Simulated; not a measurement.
**Al2Ru: a line through a two-coordinate scan**

One line of a two-coordinate grid on Al₂Ru (Fddd, No. 70; 6 atoms in the cell): stretch along a over the lengths across it is varied, at volume per atom = 14.267 Å³.

Program: an electronic-structure code. Level of theory: DFT PBE, scalar-relativistic, plane waves, PAW. These are calculated values, not measurements.

74 further runs of the same task are left out: 74 set aside as unsound or not needed.

**1. Starting point**

Symmetry: Fddd, No. 70, orthorhombic system. The conventional cell has a = 4.738 Å, b = 8.052 Å, c = 8.835 Å, α = 90.00°, β = 90.00°, γ = 90.00°. Around Al (site symmetry 2) lie 5 Ru at 2.59 to 2.74 Å and 5 Al at 2.61 to 2.75 Å. Ru (site symmetry 222) is surrounded by 10 Al at 2.59 to 2.74 Å.

Structure file:

```cif
data_structure
_symmetry_space_group_name_H-M 'Fddd:1'
_symmetry_Int_Tables_number 70
_cell_length_a 4.7375
_cell_length_b 8.0519
_cell_length_c 8.8347
_cell_angle_alpha 90.000
_cell_angle_beta 90.000
_cell_angle_gamma 90.000
_cell_volume 337.01
loop_
_atom_site_label
_atom_site_type_symbol
_atom_site_symmetry_multiplicity
_atom_site_Wyckoff_symbol
_atom_site_fract_x
_atom_site_fract_y
_atom_site_fract_z
_atom_site_occupancy
Al1 Al 16 f 0.75000 0.57901 0.25000 1
Ru1 Ru 8 b 0.75000 0.25000 0.25000 1
```

It goes back to an entry of the Materials Project, which need not be the stable form.

It is the result of an earlier relaxation at this level (volume 14.04 Å³/atom; gap on the mesh: 0.09 eV).

**2. Plan of the line**

The energy is mapped over volume and the cell's shape.

- volume per atom: 11 values from 12.919 to 15.165 Å³
- stretch along a over the lengths across it, relative to the relaxed cell: 11 values from 0.886 to 1.128

Nothing else is relaxed (fractional coordinates fixed). Energies count from the relaxed crystal. Points are written as (first, second).

**3. The run at (14.267 Å³, 0.886)**

input.yaml

```yaml
crystal:
  lattice:
    - [0.0, 4.2133372451, 4.6229580086]
    - [2.1973930414, 0.0, 4.6229580086]
    - [2.1973930414, 4.2133372451, 0.0]
  atoms:
    - { symbol: Al, position: [0.0790113813, 0.4209886187, 0.0790113813] }
    - { symbol: Al, position: [0.4209886187, 0.0790113813, 0.4209886187] }
    - { symbol: Al, position: [0.1709886187, 0.8290113813, 0.1709886187] }
    - { symbol: Al, position: [0.8290113813, 0.1709886187, 0.8290113813] }
    - { symbol: Ru, position: [0.75, 0.75, 0.75] }
    - { symbol: Ru, position: [0.5, 0.5, 0.5] }
basis:
  ecutwfc: 420
kpoints:
  mp_grid: { grid: [10, 10, 10] }
hamiltonian:
  xc: pbe
  pseudopotentials: { kind: paw, paw: { folder: soft_1 } }
scf:
  occupations: { method: gaussian, width: 0.03 }
output:
  forces: true
  stress: true
  eigenvalues: true
```

The run is started by

```sh
dft run input.yaml --threads 4 --pin off --max-ram 8192MiB --backend cpu --events-out ev --progress --plain --runs-dir out
```

The program printed, cut to the lines that bear on the results:

```text
Warning: RAYON_NUM_THREADS=4 ignored (pool sized by the plan → 4); use --threads N
[...]
Pseudopotentials: kind: paw
Pseudopotential: Al, paw, valence charge 3, recommended cutoff 420 eV (normal), <dir>
Pseudopotential: Ru, paw, valence charge 16, recommended cutoff 420 eV (normal), <dir>
Functional definition: PBE
[...]
Crystal: 6 atoms, lattice volume = 85.602 Å³
Basis set: ecut = 420 eV, 1679 PW (Γ), exchange–correlation on 90×72×64 points (8 copies of the dense FFT grid, shifted against one another)
Bands: 28, of which v1, the nominal top of the filled ones, is band 22 counted from 1 (21 counted from 0)
Symmetry: 8 space group operations
Space group: Fddd (ITA 70), of the structure as read, at distance tolerance 4.4e-5 Å
k-points: 171 of 1000
[...]
SCF iter   1: F=—  HF=-13913.957042 eV  |F-HF|=—  |Δ(HF+E_count)|=         —  Δρ=1.18e-1  dr2=1.70e1  ethr=3.10e-3  ⟨swp⟩=7.2  Hψ=22378  notcnv=0
[...]
SCF iter   7: F=-13910.983300 eV  HF=-13910.983300 eV  |F-HF|=1.68e-9  |Δ(HF+E_count)|=   1.01e-8  Δρ=2.51e-6  dr2=3.94e-9  ethr=1.36e-10  ⟨swp⟩=2.0  Hψ=16536  notcnv=0
[...]
SCF converged after 7 iterations
Free energy (F): -13910.983300 eV
[...]
E sigma→0 (E₀):  -13910.983073 eV
Entropy (-TS):   -0.000454 eV (-0.076 meV/atom)
Fermi energy:    13.524385 eV
[...]
--- Forces (eV/Å), atoms counted from 1 ---
  atom   1  Al     0.00000000     0.45086629    -0.00000000
  atom   2  Al     0.00000000    -0.45086629    -0.00000000
  atom   3  Al     0.00000000    -0.45086629     0.00000000
  atom   4  Al     0.00000000     0.45086629     0.00000000
  atom   5  Ru     0.00000000    -0.00000000    -0.00000000
  atom   6  Ru     0.00000000     0.00000000     0.00000000
[...]
--- Stress (GPa, compression-positive) ---
       19.417803      -0.000000       0.000000
       -0.000000      -8.724252      -0.000000
        0.000000      -0.000000     -11.332383
  P = ⅓ Tr σ = -0.2129 GPa (-2.129 kbar)
--- Band table (eV; the first three rows and the last of 171) ---
[...]
```

Wall time 6.6 s (4 threads of Intel Xeon Platinum 8259CL at 2.50GHz (Skylake/Cascade Lake), shared host); peak memory 0.66 GiB.

Energy on the map's scale: 110 meV/atom.

**4. Point (14.267 Å³, 0.908)**

Changes to input.yaml since step 3:

```diff
@@ -2,5 +2,5 @@
   lattice:
-    - [0.0, 4.2133372451, 4.6229580086]
-    - [2.1973930414, 0.0, 4.6229580086]
-    - [2.1973930414, 4.2133372451, 0.0]
+    - [0.0, 4.1796590418, 4.5860056095]
+    - [2.2329473288, 0.0, 4.5860056095]
+    - [2.2329473288, 4.1796590418, 0.0]
   atoms:
```

The run is started by

```sh
dft run input.yaml --threads 4 --pin off --max-ram 8192MiB --backend cpu --events-out ev --progress --plain --runs-dir out
```

The program printed, cut to the lines that bear on the results:

```text
Warning: RAYON_NUM_THREADS=4 ignored (pool sized by the plan → 4); use --threads N
[...]
[... 4 set-up lines as earlier in the session ...]
[...]
Crystal: 6 atoms, lattice volume = 85.602 Å³
Basis set: ecut = 420 eV, 1681 PW (Γ), exchange–correlation on 90×72×64 points (8 copies of the dense FFT grid, shifted against one another)
Bands: 28, of which v1, the nominal top of the filled ones, is band 22 counted from 1 (21 counted from 0)
[... 2 set-up lines as earlier in the session ...]
k-points: 171 of 1000
[...]
SCF iter   1: F=—  HF=-13914.213326 eV  |F-HF|=—  |Δ(HF+E_count)|=         —  Δρ=1.18e-1  dr2=1.71e1  ethr=3.10e-3  ⟨swp⟩=7.1  Hψ=22306  notcnv=0
[...]
SCF iter   7: F=-13911.213313 eV  HF=-13911.213313 eV  |F-HF|=4.77e-10  |Δ(HF+E_count)|=   3.25e-9  Δρ=1.57e-6  dr2=5.54e-10  ethr=1.37e-10  ⟨swp⟩=2.0  Hψ=16143  notcnv=0
[...]
SCF converged after 7 iterations
Free energy (F): -13911.213313 eV
[...]
E sigma→0 (E₀):  -13911.213152 eV
Entropy (-TS):   -0.000321 eV (-0.053 meV/atom)
Fermi energy:    13.515094 eV
[...]
--- Forces (eV/Å), atoms counted from 1 ---
  atom   1  Al     0.00000000     0.36665051     0.00000000
  atom   2  Al     0.00000000    -0.36665051     0.00000000
  atom   3  Al     0.00000000    -0.36665051     0.00000000
  atom   4  Al     0.00000000     0.36665051     0.00000000
  atom   5  Ru     0.00000000     0.00000000     0.00000000
  atom   6  Ru     0.00000000     0.00000000     0.00000000
[...]
--- Stress (GPa, compression-positive) ---
       15.065733       0.000000       0.000000
        0.000000      -8.118504       0.000000
        0.000000       0.000000      -9.996284
  P = ⅓ Tr σ = -1.0164 GPa (-10.164 kbar)
--- Band table (eV; the first three rows and the last of 171) ---
[...]
```

Run time: 6.1 s. Hardware: 4 threads of Intel Xeon Platinum 8259CL at 2.50GHz (Skylake/Cascade Lake), shared host; peak memory 0.67 GiB.

That is 72 meV/atom from the zero.

**5. Point (14.267 Å³, 0.930)**

Changes to input.yaml since step 4:

```diff
@@ -2,5 +2,5 @@
   lattice:
-    - [0.0, 4.1796590418, 4.5860056095]
-    - [2.2329473288, 0.0, 4.5860056095]
-    - [2.2329473288, 4.1796590418, 0.0]
+    - [0.0, 4.1461406106, 4.5492285155]
+    - [2.2691966656, 0.0, 4.5492285155]
+    - [2.2691966656, 4.1461406106, 0.0]
   atoms:
```

The run is started by

```sh
dft run input.yaml --threads 4 --pin off --max-ram 8192MiB --backend cpu --events-out ev --progress --plain --runs-dir out
```

The program printed, cut to the lines that bear on the results:

```text
Warning: RAYON_NUM_THREADS=4 ignored (pool sized by the plan → 4); use --threads N
[...]
[... 4 set-up lines as earlier in the session ...]
[...]
Crystal: 6 atoms, lattice volume = 85.602 Å³
Basis set: ecut = 420 eV, 1673 PW (Γ), exchange–correlation on 90×72×64 points (8 copies of the dense FFT grid, shifted against one another)
Bands: 28, of which v1, the nominal top of the filled ones, is band 22 counted from 1 (21 counted from 0)
[... 2 set-up lines as earlier in the session ...]
k-points: 171 of 1000
[...]
SCF iter   1: F=—  HF=-13914.408307 eV  |F-HF|=—  |Δ(HF+E_count)|=         —  Δρ=1.18e-1  dr2=1.71e1  ethr=3.10e-3  ⟨swp⟩=7.0  Hψ=22331  notcnv=0
[...]
SCF iter   7: F=-13911.396126 eV  HF=-13911.396126 eV  |F-HF|=3.00e-9  |Δ(HF+E_count)|=   1.10e-8  Δρ=2.56e-6  dr2=4.45e-9  ethr=1.79e-10  ⟨swp⟩=2.0  Hψ=16150  notcnv=0
[...]
SCF converged after 7 iterations
Free energy (F): -13911.396126 eV
[...]
E sigma→0 (E₀):  -13911.396046 eV
Entropy (-TS):   -0.000159 eV (-0.027 meV/atom)
Fermi energy:    13.511600 eV
[...]
--- Forces (eV/Å), atoms counted from 1 ---
  atom   1  Al     0.00000000     0.27496550    -0.00000000
  atom   2  Al     0.00000000    -0.27496550    -0.00000000
  atom   3  Al     0.00000000    -0.27496550     0.00000000
  atom   4  Al     0.00000000     0.27496550     0.00000000
  atom   5  Ru     0.00000000    -0.00000000    -0.00000000
  atom   6  Ru     0.00000000     0.00000000     0.00000000
[...]
--- Stress (GPa, compression-positive) ---
       10.533415      -0.000000       0.000000
       -0.000000      -7.138977      -0.000000
        0.000000      -0.000000      -8.396942
  P = ⅓ Tr σ = -1.6675 GPa (-16.675 kbar)
--- Band table (eV; the first three rows and the last of 171) ---
[...]
```

Run time: 7.2 s. Hardware: 4 threads of Intel Xeon Platinum 8259CL at 2.50GHz (Skylake/Cascade Lake), shared host; peak memory 0.64 GiB.

Energy on the map's scale: 41 meV/atom.

**6. Point (14.267 Å³, 0.953)**

Changes to input.yaml since step 5:

```diff
@@ -2,5 +2,5 @@
   lattice:
-    - [0.0, 4.1461406106, 4.5492285155]
-    - [2.2691966656, 0.0, 4.5492285155]
-    - [2.2691966656, 4.1461406106, 0.0]
+    - [0.0, 4.1129525188, 4.5128138765]
+    - [2.30596546, 0.0, 4.5128138765]
+    - [2.30596546, 4.1129525188, 0.0]
   atoms:
```

The run is started by

```sh
dft run input.yaml --threads 4 --pin off --max-ram 8192MiB --backend cpu --events-out ev --progress --plain --runs-dir out
```

The program printed, cut to the lines that bear on the results:

```text
Warning: RAYON_NUM_THREADS=4 ignored (pool sized by the plan → 4); use --threads N
[...]
[... 4 set-up lines as earlier in the session ...]
[...]
Crystal: 6 atoms, lattice volume = 85.602 Å³
Basis set: ecut = 420 eV, 1665 PW (Γ), exchange–correlation on 90×72×64 points (8 copies of the dense FFT grid, shifted against one another)
Bands: 28, of which v1, the nominal top of the filled ones, is band 22 counted from 1 (21 counted from 0)
[... 2 set-up lines as earlier in the session ...]
k-points: 171 of 1000
[...]
SCF iter   1: F=—  HF=-13914.540103 eV  |F-HF|=—  |Δ(HF+E_count)|=         —  Δρ=1.18e-1  dr2=1.71e1  ethr=3.10e-3  ⟨swp⟩=7.0  Hψ=22276  notcnv=0
[...]
SCF iter   7: F=-13911.527206 eV  HF=-13911.527206 eV  |F-HF|=2.97e-9  |Δ(HF+E_count)|=   3.13e-8  Δρ=2.70e-6  dr2=4.17e-9  ethr=2.27e-10  ⟨swp⟩=7.1  Hψ=16923  notcnv=0
[...]
SCF converged after 7 iterations
Free energy (F): -13911.527206 eV
[...]
E sigma→0 (E₀):  -13911.527149 eV
Entropy (-TS):   -0.000115 eV (-0.019 meV/atom)
Fermi energy:    13.523092 eV
[...]
--- Forces (eV/Å), atoms counted from 1 ---
  atom   1  Al     0.00000000     0.17838968     0.00000000
  atom   2  Al     0.00000000    -0.17838968     0.00000000
  atom   3  Al     0.00000000    -0.17838968     0.00000000
  atom   4  Al     0.00000000     0.17838968     0.00000000
  atom   5  Ru    -0.00000000     0.00000000     0.00000000
  atom   6  Ru     0.00000000     0.00000000     0.00000000
[...]
--- Stress (GPa, compression-positive) ---
        5.983980       0.000000       0.000000
        0.000000      -5.830381       0.000000
        0.000000       0.000000      -6.605642
  P = ⅓ Tr σ = -2.1507 GPa (-21.507 kbar)
--- Band table (eV; the first three rows and the last of 171) ---
[... band rows left out ...]
[...]
```

Wall time 5.5 s (4 threads of Intel Xeon Platinum 8259CL at 2.50GHz (Skylake/Cascade Lake), shared host); peak memory 0.67 GiB.

On the map this point reads 19 meV/atom.

**7. Grid point (14.267 Å³, 0.976)**

Changes to input.yaml since step 6:

```diff
@@ -2,5 +2,5 @@
   lattice:
-    - [0.0, 4.1129525188, 4.5128138765]
-    - [2.30596546, 0.0, 4.5128138765]
-    - [2.30596546, 4.1129525188, 0.0]
+    - [0.0, 4.0799659358, 4.4766203369]
+    - [2.3434037227, 0.0, 4.4766203369]
+    - [2.3434037227, 4.0799659358, 0.0]
   atoms:
```

The run is started by

```sh
dft run input.yaml --threads 4 --pin off --max-ram 8192MiB --backend cpu --events-out ev --progress --plain --runs-dir out
```

The program printed, cut to the lines that bear on the results:

```text
[...]
SCF converged after 7 iterations
Free energy (F): -13911.605893 eV
[...]
E sigma→0 (E₀):  -13911.605869 eV
Entropy (-TS):   -0.000048 eV (-0.008 meV/atom)
Fermi energy:    13.517498 eV
[...]
--- Forces (eV/Å), atoms counted from 1 ---
  atom   1  Al     0.00000000     0.08147292     0.00000000
  atom   2  Al    -0.00000000    -0.08147292    -0.00000000
  atom   3  Al     0.00000000    -0.08147292    -0.00000000
  atom   4  Al     0.00000000     0.08147292     0.00000000
  atom   5  Ru     0.00000000    -0.00000000    -0.00000000
  atom   6  Ru    -0.00000000     0.00000000     0.00000000
[...]
--- Stress (GPa, compression-positive) ---
        1.569168      -0.000000       0.000000
       -0.000000      -4.230943      -0.000000
        0.000000      -0.000000      -4.746807
  P = ⅓ Tr σ = -2.4695 GPa (-24.695 kbar)
--- Band table (eV; the first three rows and the last of 171) ---
  k-point 0: bands = ["-59.0735", "-59.0638", "-29.1911", "-29.1212", "-29.1088", "-29.0553", "-29.0532", "-29.0467", "2.6954", "7.3641", "8.9849", "9.0430", "9.5337", "9.9819", "10.2018", "10.2335", "10.2920", "10.5676", "11.6499", "12.1209", "12.2561", "13.5736", "15.0093", "15.7680", [...]
[...]
```

Wall time 5.4 s (4 threads of Intel Xeon Platinum 8259CL at 2.50GHz (Skylake/Cascade Lake), shared host); peak memory 0.66 GiB.

Energy on the map's scale: 6 meV/atom.

**8. Grid point (14.267 Å³, 1.024)**

Changes to input.yaml since step 7:

```diff
@@ -2,5 +2,5 @@
   lattice:
-    - [0.0, 4.0799659358, 4.4766203369]
-    - [2.3434037227, 0.0, 4.4766203369]
-    - [2.3434037227, 4.0799659358, 0.0]
+    - [0.0, 4.0149451352, 4.4052782123]
+    - [2.4199197265, 0.0, 4.4052782123]
+    - [2.4199197265, 4.0149451352, 0.0]
   atoms:
@@ -25 +25,5 @@
   eigenvalues: true
+  write_density: true
+  write_potential: true
+  elf: true
+  volumetric_format: npy
```

The run is started by

```sh
dft run input.yaml --threads 4 --pin off --max-ram 8192MiB --backend cpu --events-out ev --progress --plain --runs-dir out
```

The program printed:

```text
[... 32 lines left out ...]
SCF 1 converged in 7 iterations: F = -13911.604728 eV  dr2 = 3.50e-9
SCF converged after 7 iterations
Free energy (F): -13911.604728 eV
Harris-Foulkes:  -13911.604728 eV  (|F-HF|=2.34e-9)
Internal energy: -13911.604728 eV  (E = F + TS)
E sigma→0 (E₀):  -13911.604728 eV
Fermi energy:    13.463725 eV
--- Per-component energies (eV) ---
  E_band       = -313.341696
  E_kinetic    = 1018.890617
  E_local      = -4307.411411  (includes V_loc(G=0)·N_el)
  E_nonlocal   = 868.495977
  E_hartree    = 1624.200633
  E_xc         = -494.233378
  E_vxc        = -551.143500  (∫ρ·V_xc dr)
  E_paw        = -8883.638769  (= ΣΔE_a)
  E_vpaw       = -590.580204  (= ΣTr[D̂ρ^β])
  E_aug_tail   = 0.001318  (compensation charges beyond the density's cutoff)
  E_ewald      = -3737.909716
  E_smearing   = -0.000000  (= −TS)
  E_closure    = -0.000000  (closes the sum)
  Σ components = -13911.604728   (vs F -13911.604728, Δ=0.00e0)
--- Forces (eV/Å), atoms counted from 1 ---
  atom   1  Al     0.00000000    -0.11527768     0.00000000
  atom   2  Al    -0.00000000     0.11527768     0.00000000
  atom   3  Al    -0.00000000     0.11527768     0.00000000
  atom   4  Al     0.00000000    -0.11527768     0.00000000
  atom   5  Ru     0.00000000    -0.00000000     0.00000000
  atom   6  Ru    -0.00000000     0.00000000     0.00000000
  max |Σ_I F_I| component: 0.00e0 eV/Å
--- Stress (GPa, compression-positive) ---
       -6.696514      -0.000000       0.000000
       -0.000000      -0.283106       0.000000
        0.000000       0.000000      -0.823039
  P = ⅓ Tr σ = -2.6009 GPa (-26.009 kbar)
--- Band table (eV; the first three rows and the last of 171) ---
  k-point 0: bands = ["-59.0516", "-59.0405", "-29.1656", "-29.0893", "-29.0861", "-29.0462", "-29.0348", "-29.0257", "2.6898", "7.5212", "9.0281", "9.0293", "9.5152", "9.8701", "10.0860", "10.2503", "10.4111", "10.7313", "11.4653", "12.3017", "12.3871", "13.3639", "15.1159", "15.5752", "15.7253", "15.9156", "16.1522", "16.5528"]
  k-point 1: bands = ["-59.0514", "-59.0407", "-29.1647", "-29.0952", "-29.0812", "-29.0463", "-29.0348", "-29.0259", "2.8027", "7.5168", "8.6171", "9.0416", "9.2746", "10.1509", "10.2314", "10.3083", "10.5837", "10.7085", "11.4067", "12.2432", "12.3708", "12.8858", "14.9460", "15.2093", "15.5905", "15.8590", "16.0601", "16.9376"]
  k-point 2: bands = ["-59.0508", "-59.0413", "-29.1621", "-29.1029", "-29.0766", "-29.0461", "-29.0349", "-29.0263", "3.1368", "7.4550", "7.9940", "8.8091", "9.2668", "10.0925", "10.1819", "10.5787", "10.6781", "11.1078", "11.3993", "12.0027", "12.1371", "12.3723", "14.3146", "15.0161", "15.4553", "15.7054", "16.5773", "17.2975"]
  k-point 170: bands = ["-59.0460", "-59.0460", "-29.1286", "-29.1286", "-29.0727", "-29.0727", "-29.0238", "-29.0238", "4.5979", "4.5979", "8.4877", "8.4877", "9.9349", "9.9349", "10.1323", "10.1323", "11.1981", "11.1981", "12.0265", "12.0265", "12.0440", "12.0440", "15.5324", "15.5324", "15.9271", "15.9271", "17.0520", "17.0520"]
```

Wall time 7 s (4 threads of Intel Xeon Platinum 8259CL at 2.50GHz (Skylake/Cascade Lake), shared host); peak memory 0.67 GiB.

Axes a, b and c in the maps are those of this run's conventional cell (a, b, c = 4.840, 8.030, 8.811 Å).

Density in a lattice plane of the grid's cell (edges 8.03 and 8.81 Å, at 0.000 of the third edge), which holds Al and Ru.

Ten even steps from '0' (0.05 e/Å³) to '9' (12.33 e/Å³):
```
0000000001464100000000
0000000000010000000000
0000000000000000000000
0000000000000000000000
0000000000000000000000
0000000000000000000000
0000000000000000000000
1000000000000000000000
6410000000000000000014
9720000000000000000027
6410000000000000000014
1000000000000000000000
0000000000000000000000
0000000000000000000000
0000000000000000000000
0000000000000000000000
0000000000000000000000
0000000000010000000000
0000000001464100000000
0000000002797200000000
```
Columns run along the first of these edges and rows up along the second, over one cell in 22 and 20 even steps from the bottom left corner. Atoms in the plane (fractional): Al at (0.17, 0.00), Al at (0.67, 0.50), Al at (0.33, 0.50), Al at (0.83, 0.00), Ru at (0.00, 0.50), Ru at (0.50, 0.00).

ELF in the same plane.

Values, 12 rows by 10 columns:
```
0.32 0.42 0.43 0.49 0.22 0.53 0.22 0.48 0.43 0.42
0.27 0.56 0.54 0.30 0.45 0.42 0.45 0.30 0.53 0.56
0.51 0.55 0.32 0.32 0.55 0.51 0.55 0.33 0.33 0.55
0.42 0.45 0.30 0.53 0.56 0.27 0.56 0.53 0.30 0.45
0.53 0.22 0.48 0.43 0.42 0.32 0.42 0.43 0.48 0.22
0.45 0.51 0.54 0.24 0.08 0.50 0.08 0.24 0.54 0.51
0.53 0.22 0.48 0.43 0.42 0.32 0.42 0.43 0.49 0.22
0.42 0.45 0.30 0.53 0.56 0.27 0.56 0.54 0.30 0.45
0.51 0.55 0.33 0.33 0.55 0.51 0.55 0.32 0.32 0.55
0.27 0.56 0.53 0.30 0.45 0.42 0.45 0.30 0.53 0.56
0.32 0.42 0.43 0.48 0.22 0.53 0.22 0.48 0.43 0.42
0.50 0.08 0.24 0.54 0.51 0.45 0.51 0.54 0.24 0.08
```
Columns run along the first of these edges and rows up along the second, over one cell in 10 and 12 even steps from the bottom left corner. Atoms in the plane (fractional): Al at (0.17, 0.00), Al at (0.67, 0.50), Al at (0.33, 0.50), Al at (0.83, 0.00), Ru at (0.00, 0.50), Ru at (0.50, 0.00).

Both are smooth fields of the valence electrons: close to the nuclei they are not physical.

The highest ELF values outside the cores: 0.69 on the Al–Ru line, 1.1 Å from Al; 0.69 beside Al, off the lines to its neighbours, 1.1 Å from Al; 0.57 on the Al–Al line, 1.1 Å from Al.

On the map this point reads 6 meV/atom.

(Part 1 of 2 ends here.)
